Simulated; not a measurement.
# AlH5N2S: a spread of methods and bases, part 2 of 2

Gaussian basis; the settings change from run to run. The steps go on from the part before.

## Step 7: HSE06/6-31G*

This run has a point charge of 0.50 e beside it, D3(BJ) dispersion, the search for lower states set to off.

Contents of in.yaml:

```yaml
crystal:
  periodic: [false, false, false]
  atoms:
    - {symbol: N, position_ang: [-0.333367, 1.123465, -1.020110]}
    - {symbol: Al, position_ang: [-0.067311, -0.155269, 0.167345]}
    - {symbol: N, position_ang: [1.403688, -1.127799, 0.168833]}
    - {symbol: S, position_ang: [-1.572721, -0.590682, 1.698035]}
    - {symbol: H, position_ang: [-1.199348, 1.619232, -1.146758]}
    - {symbol: H, position_ang: [0.351506, 1.445464, -1.683627]}
    - {symbol: H, position_ang: [1.646776, -1.784232, 0.891663]}
    - {symbol: H, position_ang: [2.111334, -1.118836, -0.546267]}
    - {symbol: H, position_ang: [-2.251959, 0.542458, 1.453686]}
basis:
  gaussian: {orbitals: "6-31G*", point_charges: [{charge: 0.50, position_ang: [5.112, 0.827, 0.875]}]}
hamiltonian: {xc: {name: HSE06}, dispersion: d3bj}
scf: {lower_state_search: off}
output: {forces: true}
```

Launch:

```sh
dft run in.yaml --threads 4 --pin off --events-out ev --progress --plain --max-ram 10444MiB
```

Log (excerpt; [...] marks lines left out):

```text
Functional definition: HSE06
  name "HSE06"
  cite "Heyd, Scuseria & Ernzerhof, J. Chem. Phys. 118, 8207 (2003) doi:10.1063/1.1564060"
  cite "Krukau, Vydrov, Izmaylov & Scuseria, J. Chem. Phys. 125, 224106 (2006) doi:10.1063/1.2404663"
  cite "Heyd & Scuseria, J. Chem. Phys. 120, 7274 (2004) doi:10.1063/1.1668634"
  cite "Ernzerhof & Perdew, J. Chem. Phys. 109, 3313 (1998) doi:10.1063/1.476928"
  cite "Perdew, Burke & Ernzerhof, Phys. Rev. Lett. 77, 3865 (1996) doi:10.1103/PhysRevLett.77.3865"
  parent pbe
[...]
  # The whole range is PBE's own exchange, as in plane waves. The composition of these papers is wPBEh.
[...]
763 factors; integrals over basis functions are off by at most 7.1e-4 eV
107 factors; integrals over basis functions are off by at most 3.4e-7 eV
[...]
Atom 0 at    -0.333367     1.123465    -1.020110 Å, force     0.097856     0.071324     0.014972 eV/Å
Atom 1 at    -0.067311    -0.155269     0.167345 Å, force    -0.404468    -0.048006     0.109948 eV/Å
Atom 2 at     1.403688    -1.127799     0.168833 Å, force     0.456929     0.087810     0.099349 eV/Å
Atom 3 at    -1.572721    -0.590682     1.698035 Å, force     0.072603    -0.075085     0.030744 eV/Å
Atom 4 at    -1.199348     1.619232    -1.146758 Å, force    -0.176079     0.086377    -0.039503 eV/Å
Atom 5 at     0.351506     1.445464    -1.683627 Å, force     0.090079     0.060115    -0.153055 eV/Å
Atom 6 at     1.646776    -1.784232     0.891663 Å, force    -0.036705    -0.180410     0.124165 eV/Å
Atom 7 at     2.111334    -1.118836    -0.546267 Å, force     0.026604    -0.104422    -0.229201 eV/Å
Atom 8 at    -2.251959     0.542458     1.453686 Å, force    -0.100803     0.098393     0.019542 eV/Å
Dipole moment:     0.153379     0.250521    -0.414314 e Å
Checks for a lower state left out: stability, starts, cluster_reference, orbital_swaps, neighbouring_geometries, increment
```

It took 0.75 s on 4 threads of Arm Neoverse V2, shared host.

Largest force 0.476 eV/Å, dipole 2.44 D.

## Step 8: BHLYP/def2-SVPD

Set apart from the defaults: the search for lower states set to light.

in.yaml, as its differences from that of step 7:

```diff
@@ -13,5 +13,5 @@
 basis:
-  gaussian: {orbitals: "6-31G*", point_charges: [{charge: 0.50, position_ang: [5.112, 0.827, 0.875]}]}
-hamiltonian: {xc: {name: HSE06}, dispersion: d3bj}
-scf: {lower_state_search: off}
+  gaussian: {orbitals: def2-SVPD}
+hamiltonian: {xc: {name: BHLYP}}
+scf: {lower_state_search: light}
 output: {forces: true}
```

The command is unchanged.

Log (excerpt; [...] marks lines left out):

```text
Functional definition: BHLYP
  name "BHLYP"
  cite "Becke, J. Chem. Phys. 98, 1372 (1993) doi:10.1063/1.464304"
  cite "Becke, Phys. Rev. A 38, 3098 (1988) doi:10.1103/PhysRevA.38.3098"
  cite "Lee, Yang & Parr, Phys. Rev. B 37, 785 (1988) doi:10.1103/PhysRevB.37.785"
[...]
1242 factors; integrals over basis functions are off by at most 1.1e-3 eV
[...]
mean field -20488.29221775 eV, -752.9308515391 hartree, gradient 3.5e-5 eV, S^2 0.000000; 0 other end points of the search recorded, 0 dependent functions left out
[...]
reference -20488.29240580 eV, -752.9308584499 hartree; 24, 24 occupied and 107, 107 virtual orbitals, 1242 factors
Total energy: -20488.29240580 eV, -752.9308584499 hartree
Atom 0 at    -0.333367     1.123465    -1.020110 Å, force    -0.053241     0.140055    -0.149829 eV/Å
Atom 1 at    -0.067311    -0.155269     0.167345 Å, force     0.018800    -0.051659     0.033856 eV/Å
Atom 2 at     1.403688    -1.127799     0.168833 Å, force     0.182327    -0.120218    -0.003569 eV/Å
Atom 3 at    -1.572721    -0.590682     1.698035 Å, force    -0.048842     0.068023    -0.000716 eV/Å
Atom 4 at    -1.199348     1.619232    -1.146758 Å, force     0.102063    -0.025740     0.004854 eV/Å
Atom 5 at     0.351506     1.445464    -1.683627 Å, force    -0.083175    -0.024062     0.061719 eV/Å
Atom 6 at     1.646776    -1.784232     0.891663 Å, force    -0.009196     0.055747    -0.088106 eV/Å
Atom 7 at     2.111334    -1.118836    -0.546267 Å, force    -0.055233    -0.008132     0.086457 eV/Å
Atom 8 at    -2.251959     0.542458     1.453686 Å, force    -0.053503    -0.034014     0.055334 eV/Å
Dipole moment:     0.221854     0.199827    -0.333700 e Å
```

It took 1.4 s on 4 threads of Arm Neoverse V2, shared host.

Largest force 0.218 eV/Å, dipole 2.15 D.

## Step 9: rPW86-PBE/def2-TZVP

Set apart from the defaults: a grid of angular degree 11, D3(BJ) with three-body dispersion.

in.yaml, as its differences from that of step 8:

```diff
@@ -13,5 +13,4 @@
 basis:
-  gaussian: {orbitals: def2-SVPD}
-hamiltonian: {xc: {name: BHLYP}}
-scf: {lower_state_search: light}
+  gaussian: {orbitals: def2-TZVP, final_grid: {core_spheres: 5, valence_spheres: 4, degree: 11}}
+hamiltonian: {xc: {name: rPW86-PBE}, dispersion: d3bjatm}
 output: {forces: true}
```

Launched as before.

Log (excerpt; [...] marks lines left out):

```text
Functional definition: rPW86-PBE
  name "rPW86-PBE"
  cite "Murray, Lee & Langreth, J. Chem. Theory Comput. 5, 2754 (2009) doi:10.1021/ct900365q"
  cite "Perdew, Burke & Ernzerhof, Phys. Rev. Lett. 77, 3865 (1996) doi:10.1103/PhysRevLett.77.3865"
  parent pbe
[...]
1050 factors; their error is unknown
[...]
mean field -20522.48447896 eV, -754.1873939623 hartree, gradient 2.6e-5 eV, S^2 0.000000; 0 other end points of the search recorded, 0 dependent functions left out
[...]
reference -20522.48455951 eV, -754.1873969223 hartree; 24, 24 occupied and 142, 142 virtual orbitals, 1050 factors
Total energy: -20522.66196972 eV, -754.1939166273 hartree
Atom 0 at    -0.333367     1.123465    -1.020110 Å, force     0.065988     0.085771    -0.031302 eV/Å
Atom 1 at    -0.067311    -0.155269     0.167345 Å, force    -0.039019    -0.045082     0.060754 eV/Å
Atom 2 at     1.403688    -1.127799     0.168833 Å, force     0.040401    -0.006092    -0.105505 eV/Å
Atom 3 at    -1.572721    -0.590682     1.698035 Å, force    -0.216718    -0.263505     0.290127 eV/Å
Atom 4 at    -1.199348     1.619232    -1.146758 Å, force    -0.274272     0.114842    -0.092665 eV/Å
Atom 5 at     0.351506     1.445464    -1.683627 Å, force     0.146322     0.129543    -0.147829 eV/Å
Atom 6 at     1.646776    -1.784232     0.891663 Å, force     0.118837    -0.151966     0.239233 eV/Å
Atom 7 at     2.111334    -1.118836    -0.546267 Å, force     0.187769    -0.054653    -0.169690 eV/Å
Atom 8 at    -2.251959     0.542458     1.453686 Å, force    -0.029308     0.191142    -0.043124 eV/Å
Dipole moment:     0.220866     0.190695    -0.326651 e Å
```

It took 0.8 s on 4 threads of Arm Neoverse V2, shared host.

Largest force 0.448 eV/Å, dipole 2.10 D.

## Step 10: PBE0-DH/cc-pVTZ-DK

This run has density fitting with cc-pVTZ-jkfit, a grid of angular degree 47, high accuracy.

in.yaml, as its differences from that of step 9:

```diff
@@ -13,4 +13,5 @@
 basis:
-  gaussian: {orbitals: def2-TZVP, final_grid: {core_spheres: 5, valence_spheres: 4, degree: 11}}
-hamiltonian: {xc: {name: rPW86-PBE}, dispersion: d3bjatm}
+  gaussian: {orbitals: cc-pVTZ-DK, fitting: {mean_field: cc-pVTZ-jkfit}, final_grid: {core_spheres: 20, valence_spheres: 16, degree: 47}}
+hamiltonian: {xc: {name: PBE0-DH}}
+accuracy: high
 output: {forces: true}
```

The command is unchanged.

Log (excerpt; [...] marks lines left out):

```text
Functional definition: PBE0-DH
  name "PBE0-DH"
  cite "Brémond & Adamo, J. Chem. Phys. 135, 024106 (2011) doi:10.1063/1.3604569"
  cite "Perdew, Burke & Ernzerhof, Phys. Rev. Lett. 77, 3865 (1996) doi:10.1103/PhysRevLett.77.3865"
[...]
550 factors; integrals over basis functions are off by at most 7.2e-1 eV
[...]
mean field -20528.00053344 eV, -754.3901052253 hartree, gradient 4.3e-8 eV, S^2 0.000000; 0 other end points of the search recorded, 0 dependent functions left out
12 core orbitals not correlated: weight in the atoms' cores, before any rotation towards them, 1.000 or more for the frozen orbitals, at most 0.000 for the correlated occupied ones
reference -20528.00053543 eV, -754.3901052986 hartree; 12, 12 occupied and 174, 174 virtual orbitals, 550 factors
second order -22.81799679 eV of doubles, -0.00000000 eV of singles
[...]
Total energy: -20530.85278503 eV, -754.4949235380 hartree
Relativity: scalar
Atom 0 at    -0.333367     1.123465    -1.020110 Å, force    -0.036070     0.127674    -0.121749 eV/Å
Atom 1 at    -0.067311    -0.155269     0.167345 Å, force     0.024307     0.001031    -0.016922 eV/Å
Atom 2 at     1.403688    -1.127799     0.168833 Å, force     0.151542    -0.106956     0.005431 eV/Å
Atom 3 at    -1.572721    -0.590682     1.698035 Å, force    -0.049142     0.086845    -0.018752 eV/Å
Atom 4 at    -1.199348     1.619232    -1.146758 Å, force     0.177599    -0.083279     0.009845 eV/Å
Atom 5 at     0.351506     1.445464    -1.683627 Å, force    -0.148203    -0.052266     0.122852 eV/Å
Atom 6 at     1.646776    -1.784232     0.891663 Å, force    -0.031597     0.121906    -0.153042 eV/Å
Atom 7 at     2.111334    -1.118836    -0.546267 Å, force    -0.128418    -0.013255     0.151001 eV/Å
Atom 8 at    -2.251959     0.542458     1.453686 Å, force     0.039982    -0.081701     0.021336 eV/Å
Dipole moment:     0.227832     0.203743    -0.340708 e Å
```

Run time: 8.5 s. Hardware: 4 threads of Arm Neoverse V2, shared host; peak memory 0.54 GiB.

Largest force 0.199 eV/Å, dipole 2.20 D.

## Step 11: All runs side by side

```csv
level,charge,multiplicity,geometry,functions,energy (eV),time
BHLYP/def2-TZVPP,0,1,shaken,216,-20492.662,2.2 s
r2SCANh/cc-pVTZ,0,1,relaxed,198,-20495.929,3.1 s
B97/cc-pVDZ,0,1,relaxed,89,-20493.625,1.6 s
revPBE0/def2-mTZVP,0,1,relaxed,97,-20493.585,1.4 s
wB97M-V/def2-SVP,0,1,relaxed,89,-20486.967,21 s
HSE06/6-31G*,0,1,"relaxed, point charge",78,-20484.950,0.75 s
BHLYP/def2-SVPD,0,1,relaxed,131,-20488.292,1.4 s
rPW86-PBE/def2-TZVP,0,1,relaxed,166,-20522.662,0.8 s
PBE0-DH/cc-pVTZ-DK,0,1,relaxed,198,-20530.853,8.5 s
```

## Step 12: Outcome

This closing draws on all 2 parts.

```
                                         quantity                   value
                                             runs                       9
                                         quickest    HSE06/6-31G*, 0.75 s
                                          slowest  wB97M-V/def2-SVP, 21 s
spread of total energies, same state and geometry                 43.9 eV
                  dipole, same state and geometry          2.10 to 2.51 D
```

**Reading.** wB97M-V/def2-SVP took 28 times as long as HSE06/6-31G*. The jobs differ in tasks and options as well as level. Total energies at one charge and spin differ by 44 eV between levels, so only differences within one level mean anything. Some of these runs are scalar-relativistic and others not, which shifts the totals of all-electron atoms past neon by eV; core potentials, where a basis has them, take the core out of the total altogether. At the PBE0-D4/def2-TZVP geometry and in the same state, runs without warnings or point charges leave forces up to 0.45 eV/Å (rPW86-PBE/def2-TZVP), against 12.1 eV/Å where the atoms were moved. At that geometry and state the dipole changes by 19 % between the lowest and highest value.
